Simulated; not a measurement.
# Cs3Ba3N: from a guess to a relaxed structure

Aim: relax a trial structure of Cs3Ba3N and see where it ends.

Computed with an electronic-structure code (DFT PBE, scalar-relativistic, plane waves, PAW, unless a step's input says otherwise).

### Step 1. The system as given

The structure is cubic, space group Pm-3m (No. 221). Conventional cell: a = 6.643 Å, b = 6.643 Å, c = 6.643 Å, α = 90.00°, β = 90.00°, γ = 90.00°. Cs (site symmetry 4/mmm) has 4 Ba at 3.32 Å as nearest neighbours. Ba (site symmetry 4/mmm) is surrounded by 4 Cs at 3.32 Å and 2 N at 3.32 Å. Around N (site symmetry m-3m) lie 6 Ba at 3.32 Å.

As a file:

```
CELL_PARAMETERS angstrom
6.64255 0.00000 0.00000
0.00000 6.64255 0.00000
0.00000 0.00000 6.64255
ATOMIC_POSITIONS crystal
Cs 0.00000 0.50000 0.00000
Cs 0.50000 0.00000 0.00000
Cs 0.00000 0.00000 0.50000
Ba 0.00000 0.50000 0.50000
Ba 0.50000 0.50000 0.00000
Ba 0.50000 0.00000 0.50000
N 0.50000 0.50000 0.50000
```

A structure generator made this guess: species swapped into a database cell of Ce3GaBr3 (Pm-3m, No. 221), with Ba on the Ce sites, N on the Ga sites and Cs on the Br sites. Lengths come from tabulated atomic sizes and are only a guess.

### Step 2. The guess as it stands, on a coarse mesh

Contents of input.yaml:

```yaml
crystal:
  lattice:
    - [6.64255073, 0.0, 0.0]
    - [0.0, 6.64255073, 0.0]
    - [0.0, 0.0, 6.64255073]
  atoms:
    - { symbol: Cs, position: [0.0, 0.5, 0.0] }
    - { symbol: Cs, position: [0.5, 0.0, 0.0] }
    - { symbol: Cs, position: [0.0, 0.0, 0.5] }
    - { symbol: Ba, position: [0.0, 0.5, 0.5] }
    - { symbol: Ba, position: [0.5, 0.5, 0.0] }
    - { symbol: Ba, position: [0.5, 0.0, 0.5] }
    - { symbol: "N", position: [0.5, 0.5, 0.5] }
basis:
  ecutwfc: 420
kpoints:
  mp_grid: { grid: [4, 4, 4] }
hamiltonian:
  xc: pbe
scf:
  occupations: { method: gaussian, width: 0.1 }
  lower_state_search: "off"
output:
  forces: true
  stress: true
  eigenvalues: true
```

Command:

```console
$ dft run input.yaml --threads 1 --pin off --max-ram 2048MiB --backend cpu --events-out ev --progress --plain --runs-dir out
```

The log of the run, shortened:

```text
[...]
SCF converged after 6 iterations
Free energy (F): -35237.912394 eV
[...]
E sigma→0 (E₀):  -35237.897833 eV
Entropy (-TS):   -0.029122 eV (-4.160 meV/atom)
Fermi energy:    7.932580 eV
[...]
--- Forces (eV/Å), atoms counted from 1 ---
  atom   1  Cs     0.00000000     0.00000000     0.00000000
  atom   2  Cs    -0.00000000    -0.00000000    -0.00000000
  atom   3  Cs     0.00000000    -0.00000000    -0.00000000
  atom   4  Ba     0.00000000     0.00000000    -0.00000000
  atom   5  Ba    -0.00000000    -0.00000000    -0.00000000
  atom   6  Ba     0.00000000    -0.00000000    -0.00000000
  atom   7  N      0.00000000    -0.00000000     0.00000000
[...]
--- Stress (GPa, compression-positive) ---
        1.262582       0.000000       0.000000
        0.000000       1.262582       0.000000
        0.000000       0.000000       1.262582
  P = ⅓ Tr σ = 1.2626 GPa (12.626 kbar)
--- Band table (eV; the first three rows and the last of 10) ---
[...]
```

It took 8.2 s on 1 thread of Arm Neoverse V2, shared host; peak memory 0.5 GiB.

Read-out: pressure 1.3 GPa, largest force 0.00 eV/Å, gap on this mesh none (metal). The coarse relaxation is skipped.

### Step 3. Spin check on a coarse mesh

Changes to input.yaml since step 2:

```diff
@@ -12,3 +12,3 @@
     - { symbol: Ba, position: [0.5, 0.0, 0.5] }
-    - { symbol: "N", position: [0.5, 0.5, 0.5] }
+    - { symbol: "N", position: [0.5, 0.5, 0.5], spin: 1.0 }
 basis:
@@ -26 +26,4 @@
   eigenvalues: true
+  populations: true
+magnetization:
+  spin_polarized: true
```

Command:

```console
$ dft run input.yaml --threads 1 --pin off --max-ram 2048MiB --backend cpu --events-out ev --progress --plain --runs-dir out
```

The log of the run, shortened:

```text
[...]
SCF converged after 16 iterations
Magnetization: 0.0001 μB (31.0000 up, 31.0000 down)
Absolute magnetization: 0.0002 μB (∫|ρ↑−ρ↓|, with the PAW one-centre terms)
Spin contamination: 0.0000 ħ² per cell (⟨S²⟩ above its minimum at these occupations)
[...]
Free energy (F): -35237.912394 eV
[...]
E sigma→0 (E₀):  -35237.897833 eV
Entropy (-TS):   -0.029122 eV (-4.160 meV/atom)
Fermi energy:    7.932560 eV
[...]
        0.000000       0.000000       1.262613
  P = ⅓ Tr σ = 1.2626 GPa (12.626 kbar)
--- Band table (eV; the first three rows and the last of 20) ---
[...]
--- Löwdin populations: 7 sites ---
  site symbol       q [e]    m [muB]
     0     Cs      8.4280     0.0000
     1     Cs      8.4280     0.0000
     2     Cs      8.4280     0.0000
     3     Ba      8.3643     0.0000
     4     Ba      8.3643     0.0000
     5     Ba      8.3643     0.0000
     6      N      6.2747    -0.0000
  spilling = 0.086262 (of n_electrons = 62.000000)
```

Run time: 33 s. Hardware: 1 thread of Arm Neoverse V2, shared host; peak memory 0.63 GiB.

By site:

```tsv
atom	Löwdin electrons
Cs1	8.43
Cs2	8.43
Cs3	8.43
Ba4	8.36
Ba5	8.36
Ba6	8.36
N7	6.27
```

The Löwdin counts miss 5.35 of the 62 electrons, which the atomic orbitals do not span, so they are no charges.

The same cell is solved with trial moments on N. The largest site moment that stays is 0.00 μB and the cell's total 0.00 μB. The workflow keeps spin only above 0.25 μB on a site, so the next run goes without spin.

[end of part 1 of 3]
